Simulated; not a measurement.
**Ionisation of Cr: one atom, several choices of functional**

Aim: the ionisation energy of Cr ([Ar] 3d5 4s1) to Cr⁺ ([Ar] 3d5) for each choice of functional, and which comes nearest the tabulated value.

Program: a radial shooting solver on a logarithmic mesh, Libxc functionals. Level of theory: scalar-relativistic Kohn-Sham, spin-polarised, spherical densities, finite nucleus; open shells are filled with parallel spins first. These are calculated values, not measurements, unless marked.

2 further runs of the same task are left out: 1 that didn't finish, 1 set aside as unsound or not needed.

## 1. Starting point

```
element       : chromium (Z = 24)
charge        : 0
electrons     : 24
configuration : [Ar] 3d5 4s1
ion           : Cr⁺, [Ar] 3d5
choices       : MS2 meta-GGA; LDA (Slater exchange, Perdew-Wang correlation); BP86; LDA (Slater exchange, VWN5 correlation); r2SCAN; OLYP; exchange-only PBE; exchange-only r2SCAN; RPBE; XLYP
```

Outer shells as boxes (Hund's rule):

Cr
```
[Ar] core
3d [↑ ][↑ ][↑ ][↑ ][↑ ]
4s [↑ ]
```

Cr⁺
```
[Ar] core
3d [↑ ][↑ ][↑ ][↑ ][↑ ]
```

## 2. MS2 meta-GGA: Cr

The run's settings:

```text
Z 24
configuration [Ar] 3d5 4s1
relativity scalar-relativistic
functional ms2,regtpss
spin polarised
nucleus finite rms 3.6452 fm
c 137.035999084
```

## 3. MS2 meta-GGA: Cr⁺

Input: that of step 2 with these lines changed.

```diff
@@ -1,3 +1,3 @@
 Z 24
-configuration [Ar] 3d5 4s1
+configuration [Ar] 3d5
 relativity scalar-relativistic
```

## 4. LDA (Slater exchange, Perdew-Wang correlation): Cr

The run's settings:

```text
Z 24
configuration [Ar] 3d5 4s1
relativity scalar-relativistic
functional lda,pw
spin polarised
nucleus finite rms 3.6452 fm
c 137.035999084
```

## 5. LDA (Slater exchange, Perdew-Wang correlation): Cr⁺

Input: that of step 4 with these lines changed.

```diff
@@ -1,3 +1,3 @@
 Z 24
-configuration [Ar] 3d5 4s1
+configuration [Ar] 3d5
 relativity scalar-relativistic
```

## 6. BP86: Cr

The run's settings:

```text
Z 24
configuration [Ar] 3d5 4s1
relativity scalar-relativistic
functional b88,p86
spin polarised
nucleus finite rms 3.6452 fm
c 137.035999084
```

## 7. BP86: Cr⁺

Input: that of step 6 with these lines changed.

```diff
@@ -1,3 +1,3 @@
 Z 24
-configuration [Ar] 3d5 4s1
+configuration [Ar] 3d5
 relativity scalar-relativistic
```

## 8. LDA (Slater exchange, VWN5 correlation): Cr

The run's settings:

```text
Z 24
configuration [Ar] 3d5 4s1
relativity scalar-relativistic
functional lda,vwn5
spin polarised
nucleus finite rms 3.6452 fm
c 137.035999084
```

## 9. LDA (Slater exchange, VWN5 correlation): Cr⁺

Input: that of step 8 with these lines changed.

```diff
@@ -1,3 +1,3 @@
 Z 24
-configuration [Ar] 3d5 4s1
+configuration [Ar] 3d5
 relativity scalar-relativistic
```

## 10. r2SCAN: Cr

The run's settings:

```text
Z 24
configuration [Ar] 3d5 4s1
relativity scalar-relativistic
functional r2scan,r2scan
spin polarised
nucleus finite rms 3.6452 fm
c 137.035999084
```

## 11. r2SCAN: Cr⁺

Input: that of step 10 with these lines changed.

```diff
@@ -1,3 +1,3 @@
 Z 24
-configuration [Ar] 3d5 4s1
+configuration [Ar] 3d5
 relativity scalar-relativistic
```

## 12. OLYP: Cr

The run's settings:

```text
Z 24
configuration [Ar] 3d5 4s1
relativity scalar-relativistic
functional optx,lyp
spin polarised
nucleus finite rms 3.6452 fm
c 137.035999084
```

## 13. OLYP: Cr⁺

Input: that of step 12 with these lines changed.

```diff
@@ -1,3 +1,3 @@
 Z 24
-configuration [Ar] 3d5 4s1
+configuration [Ar] 3d5
 relativity scalar-relativistic
```

## 14. exchange-only PBE: Cr

The run's settings:

```text
Z 24
configuration [Ar] 3d5 4s1
relativity scalar-relativistic
functional pbe,
spin polarised
nucleus finite rms 3.6452 fm
c 137.035999084
```

## 15. exchange-only PBE: Cr⁺

Input: that of step 14 with these lines changed.

```diff
@@ -1,3 +1,3 @@
 Z 24
-configuration [Ar] 3d5 4s1
+configuration [Ar] 3d5
 relativity scalar-relativistic
```

## 16. exchange-only r2SCAN: Cr

The run's settings:

```text
Z 24
configuration [Ar] 3d5 4s1
relativity scalar-relativistic
functional r2scan,
spin polarised
nucleus finite rms 3.6452 fm
c 137.035999084
```

## 17. exchange-only r2SCAN: Cr⁺

Input: that of step 16 with these lines changed.

```diff
@@ -1,3 +1,3 @@
 Z 24
-configuration [Ar] 3d5 4s1
+configuration [Ar] 3d5
 relativity scalar-relativistic
```

## 18. RPBE: Cr

The run's settings:

```text
Z 24
configuration [Ar] 3d5 4s1
relativity scalar-relativistic
functional rpbe,pbe
spin polarised
nucleus finite rms 3.6452 fm
c 137.035999084
```

## 19. RPBE: Cr⁺

Input: that of step 18 with these lines changed.

```diff
@@ -1,3 +1,3 @@
 Z 24
-configuration [Ar] 3d5 4s1
+configuration [Ar] 3d5
 relativity scalar-relativistic
```

## 20. XLYP: Cr

The run's settings:

```text
Z 24
configuration [Ar] 3d5 4s1
relativity scalar-relativistic
functional xlyp
spin polarised
nucleus finite rms 3.6452 fm
c 137.035999084
```

## 21. XLYP: Cr⁺

Input: that of step 20 with these lines changed.

```diff
@@ -1,3 +1,3 @@
 Z 24
-configuration [Ar] 3d5 4s1
+configuration [Ar] 3d5
 relativity scalar-relativistic
```

**Question.** What will these runs give? Wanted: for each run, functional; E(Cr); Δ-SCF; −ε(HOMO); <r> HOMO; error.

**Answer**, as computed:

```csv
functional,E(Cr) (hartree),Δ-SCF (eV),−ε(HOMO) (eV),<r> HOMO (bohr),error (eV)
MS2 meta-GGA,-1050.88529,7.356,3.707,1.478,+0.59
"LDA (Slater exchange, Perdew-Wang correlation)",-1048.66568,7.598,3.886,1.473,+0.83
BP86,-1051.10674,7.538,3.827,1.477,+0.77
"LDA (Slater exchange, VWN5 correlation)",-1048.67540,7.598,3.890,1.472,+0.83
r2SCAN,-1050.95919,7.355,3.871,1.461,+0.59
OLYP,-1051.15316,6.916,3.533,1.453,+0.15
exchange-only PBE,-1049.74484,7.223,3.253,1.504,+0.46
exchange-only r2SCAN,-1049.96112,6.966,3.287,1.481,+0.20
RPBE,-1050.91178,7.297,3.673,1.474,+0.53
XLYP,-1051.21024,7.273,3.500,1.475,+0.51
```

In words: The NIST Atomic Spectra Database lists 6.767 eV (measured). Nearest is OLYP (+0.15 eV off), farthest LDA (Slater exchange, Perdew-Wang correlation) (+0.83 eV). The ionisation energies span 0.68 eV, the total energies of Cr 69.2 eV: most of the change in the total cancels in the difference. Open shells are spherical and high-spin; term and fine-structure splittings are not resolved.

**Sources of the measured values.**

NIST Atomic Spectra Database reports: ionisation energy of Cr 6.76651 eV.

Time and hardware: 20 timed runs behind this needed 0.13 to 0.23 s of wall time each (median 0.15 s), on one thread (processor not recorded).
